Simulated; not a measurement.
# ZrGa3: a listed cell, distorted in several ways, part 2 of 2

How do energy, forces, pressure and gap of ZrGa3 change under further strains and shifts, swapped elements, distortions that keep the symmetry? Each case is one self-consistent run.

DFT PBEsol, scalar-relativistic, plane waves, PAW. Earlier steps stand in the parts before.

### Step 5. A distortion that keeps the symmetry

What differs from the listed cell: strain xx, yy, zz, yz, xz, xy = -3.4, -3.4, +2.6, +0.0, +0.0, +0.0 %.

input.yaml reads:

```yaml
crystal:
  lattice:
    - [-1.918529085, 1.918529085, 4.479155415]
    - [1.918529085, -1.918529085, 4.479155415]
    - [1.918529085, 1.918529085, -4.479155415]
  atoms:
    - { symbol: Zr, position: [0.0, 0.0, 0.0] }
    - { symbol: Ga, position: [0.5, 0.5, 0.0] }
    - { symbol: Ga, position: [0.75, 0.25, 0.5] }
    - { symbol: Ga, position: [0.25, 0.75, 0.5] }
basis:
  ecutwfc: 420
kpoints:
  mp_grid: { grid: [14, 14, 14] }
hamiltonian:
  xc: pbesol
scf:
  occupations: { method: gaussian, width: 0.1 }
output:
  forces: true
  stress: true
  eigenvalues: true
```

Log:

```text
Warning: RAYON_NUM_THREADS=1 ignored (pool sized by the plan → 1); use --threads N
Engine: dft, aarch64-unknown-linux-gnu
Pseudopotentials: kind: paw
Pseudopotential: Zr, paw, valence charge 12, recommended cutoff 420 eV (normal), Zr.paw
Pseudopotential: Ga, paw, valence charge 13, recommended cutoff 420 eV (normal), Ga.paw
Functional definition: PBEsol
  exchange = pbesol_x
  correlation = pbesol_c
Crystal: 4 atoms, lattice volume = 65.947 Å³
Basis set: ecut = 420 eV, 1299 PW (Γ), exchange–correlation on 72×72×72 points (8 copies of the dense FFT grid, shifted against one another)
Bands: 31, of which v1, the nominal top of the filled ones, is band 26 counted from 1 (25 counted from 0)
Symmetry: 16 space group operations
Space group: I4/mmm (ITA 139), of the structure as read, at distance tolerance 4.0e-5 Å
k-points: 244 of 2744
Non-local potential: Zr, projectors of the file, l = 0: 3, l = 1: 2, l = 2: 2, l = 3: 2
Non-local potential: Ga, projectors of the file, l = 0: 2, l = 1: 2, l = 2: 3, l = 3: 1
PAW form: soft (Blöchl's): semilocal exchange-correlation on the pseudo side does not see the compensation charge
PAW frozen core: Zr, regenerated for the run's functional, and the local potential with it (the file was generated under x = pbe(κ = 0.804, μ = 0.2195149727645171), c = pbe(β = 0.06672455060314922))
PAW frozen core: Ga, regenerated for the run's functional, and the local potential with it (the file was generated under x = pbe(κ = 0.804, μ = 0.2195149727645171), c = pbe(β = 0.06672455060314922))
PAW one-centre angular grid: Zr, 590 points (default); XC on 64 Gauss nodes
PAW one-centre angular grid: Ga, 590 points (default); XC on 64 Gauss nodes
Initial density: superposition of atomic densities (neutral atoms: chi_scale 0, normalization atom), corrected by the library's trained network
Initial wavefunctions: pseudopotential atomic-orbital guess
Functional: x = pbesol(κ = 0.804, μ = 0.12345679012345678), c = pbesol(β = 0.046)
SCF iter   1: F=—  HF=-15360.395691 eV  |F-HF|=—  |Δ(HF+E_count)|=         —  Δρ=3.90e-3  dr2=8.08e-3  ethr=1.77e-3  ⟨swp⟩=5.5  Hψ=32794  notcnv=0
preconditioner: auto → Kerker (q_TF=auto, 2.614 Å⁻¹)  [metal: Δε(μ)=0.025 eV  Ē_g=16.167 eV  σ=0.100 eV  W_gap=0.14  n_scr=14 (ndim 8)  ℏωp=32.0 eV  f_vac=0.000  D(μ)=0.88/eV (n_scr^D=2)]
SCF iter   2: F=—  HF=-15360.393234 eV  |F-HF|=—  |Δ(HF+E_count)|=   2.46e-3  Δρ=1.76e-3  dr2=2.04e-3  ethr=1.58e-5  ⟨swp⟩=2.0  Hψ=13447  notcnv=0  defer=1
SCF iter   3: F=—  HF=-15360.392793 eV  |F-HF|=—  |Δ(HF+E_count)|=   4.42e-4  Δρ=9.15e-4  dr2=5.53e-4  ethr=4.00e-6  ⟨swp⟩=3.0  Hψ=13601  notcnv=0  defer=1
SCF iter   4: F=—  HF=-15360.392647 eV  |F-HF|=—  |Δ(HF+E_count)|=   1.45e-4  Δρ=2.91e-4  dr2=1.00e-4  ethr=1.08e-6  ⟨swp⟩=2.4  Hψ=12479  notcnv=0  defer=1
SCF iter   5: F=—  HF=-15360.392623 eV  |F-HF|=—  |Δ(HF+E_count)|=   2.42e-5  Δρ=4.33e-5  dr2=1.50e-6  ethr=1.96e-7  ⟨swp⟩=2.0  Hψ=8855  notcnv=0  defer=1
SCF iter   6: F=—  HF=-15360.392622 eV  |F-HF|=—  |Δ(HF+E_count)|=   1.44e-6  Δρ=8.07e-6  dr2=4.89e-8  ethr=1.96e-10  ⟨swp⟩=6.2  Hψ=37679  notcnv=0
SCF iter   7: F=-15360.392622 eV  HF=-15360.392622 eV  |F-HF|=2.62e-9  |Δ(HF+E_count)|=   3.27e-9  Δρ=2.63e-6  dr2=4.53e-9  ethr=9.59e-11  ⟨swp⟩=2.1  Hψ=25127  notcnv=0
SCF 1 converged in 7 iterations: F = -15360.392622 eV  dr2 = 4.53e-9
SCF converged after 7 iterations
Free energy (F): -15360.392622 eV
Harris-Foulkes:  -15360.392622 eV  (|F-HF|=2.62e-9)
Internal energy: -15360.388214 eV  (E = F + TS)
E sigma→0 (E₀):  -15360.390418 eV
Entropy (-TS):   -0.004408 eV (-1.102 meV/atom)
Fermi energy:    13.360087 eV
--- Per-component energies (eV) ---
  E_band       = -58.999350
  E_kinetic    = 686.744428
  E_local      = -5533.127611  (includes V_loc(G=0)·N_el)
  E_nonlocal   = 1353.869061
  E_hartree    = 2554.510407
  E_xc         = -371.257294
  E_vxc        = -371.347574  (∫ρ·V_xc dr)
  E_paw        = -8742.155924  (= ΣΔE_a)
  E_vpaw       = -1304.157909  (= ΣTr[D̂ρ^β])
  E_aug_tail   = -0.000343  (compensation charges beyond the density's cutoff)
  E_ewald      = -5311.725591
  E_core_change = 2.754654  (= ΣΔE_core)
  E_smearing   = -0.004408  (= −TS)
  E_closure    = 0.000000  (closes the sum)
  Σ components = -15360.392622   (vs F -15360.392622, Δ=0.00e0)
--- Forces (eV/Å), atoms counted from 1 ---
  atom   1  Zr     0.00000000    -0.00000000     0.00000000
  atom   2  Ga     0.00000000     0.00000000    -0.00000000
  atom   3  Ga    -0.00000000    -0.00000000     0.00000000
  atom   4  Ga     0.00000000    -0.00000000     0.00000000
  max |Σ_I F_I| component: 1.73e-17 eV/Å
--- Stress (GPa, compression-positive) ---
        2.452609       0.000000      -0.000000
        0.000000       2.452609       0.000000
        0.000000       0.000000       2.601163
  P = ⅓ Tr σ = 2.5021 GPa (25.021 kbar)
--- Band table (eV; the first three rows and the last of 244) ---
  k-point 0: bands = ["-34.9125", "-13.0540", "-13.0540", "-13.0295", "-1.4800", "-1.3513", "-1.3253", "-1.1971", "-1.1971", "-1.1813", "-1.1813", "-1.1798", "-1.1571", "-1.1273", "-0.9880", "-0.9768", "-0.9768", "-0.9490", "-0.8031", "2.4316", "8.9154", "10.5568", "11.8005", "11.9515", "11.9515", "13.4299", "15.3229", "15.7610", "15.7610", "17.6030", "18.2702"]
  k-point 1: bands = ["-34.9120", "-13.0619", "-13.0592", "-13.0286", "-1.4662", "-1.3404", "-1.3152", "-1.2049", "-1.1931", "-1.1831", "-1.1814", "-1.1725", "-1.1464", "-1.1210", "-0.9975", "-0.9859", "-0.9727", "-0.9562", "-0.8210", "2.5490", "9.0090", "10.4113", "11.2135", "11.7148", "12.0994", "14.1595", "14.3308", "15.9530", "16.4820", "17.1021", "18.2324"]
  k-point 2: bands = ["-34.9103", "-13.0824", "-13.0736", "-13.0261", "-1.4331", "-1.3099", "-1.2864", "-1.2182", "-1.1886", "-1.1820", "-1.1807", "-1.1568", "-1.1183", "-1.1079", "-1.0156", "-1.0108", "-0.9790", "-0.9765", "-0.8613", "2.8966", "9.2539", "10.1348", "10.2089", "11.5244", "12.3356", "12.7890", "15.7439", "16.4008", "16.6285", "16.9576", "17.8749"]
  k-point 243: bands = ["-34.9123", "-13.0541", "-13.0541", "-13.0458", "-1.4656", "-1.4157", "-1.3523", "-1.3523", "-1.2606", "-1.2429", "-1.1936", "-1.1258", "-1.0207", "-1.0207", "-0.9857", "-0.9857", "-0.9508", "-0.9152", "-0.8031", "4.0463", "5.0005", "10.8616", "12.5262", "12.5262", "13.2128", "14.8142", "14.8142", "15.3658", "17.0942", "18.3024", "18.5528"]
```

Run time: 27 s. Hardware: 1 thread of an Arm CPU, shared host; peak memory 0.63 GiB.

### Step 6. All points side by side

The summary covers parts 1 to 2.

| step | case | energy (meV/atom) | pressure (GPa) | largest force (eV/Å) | gap on the mesh (eV) |
| --- | --- | --- | --- | --- | --- |
| 3 | substitution of an element, cell strained: Zr → Hf | n/a | -12.9 | 0.00 | 0.00 |
| 4 | a change within the space group | +0.0 | 4.0 | 0.00 | 0.00 |
| 5 | a distortion that keeps the symmetry | -3.8 | 2.5 | 0.00 | 0.00 |

Energies are counted from step 4, with the smearing taken to zero. Other atoms or functionals have another zero of energy (n/a). A gap of 0.00 means none on the mesh at this level.

**Reading.** The distorted cells of the listed formula and level show no gap on the mesh. The runs treat Hf without spin-orbit coupling.
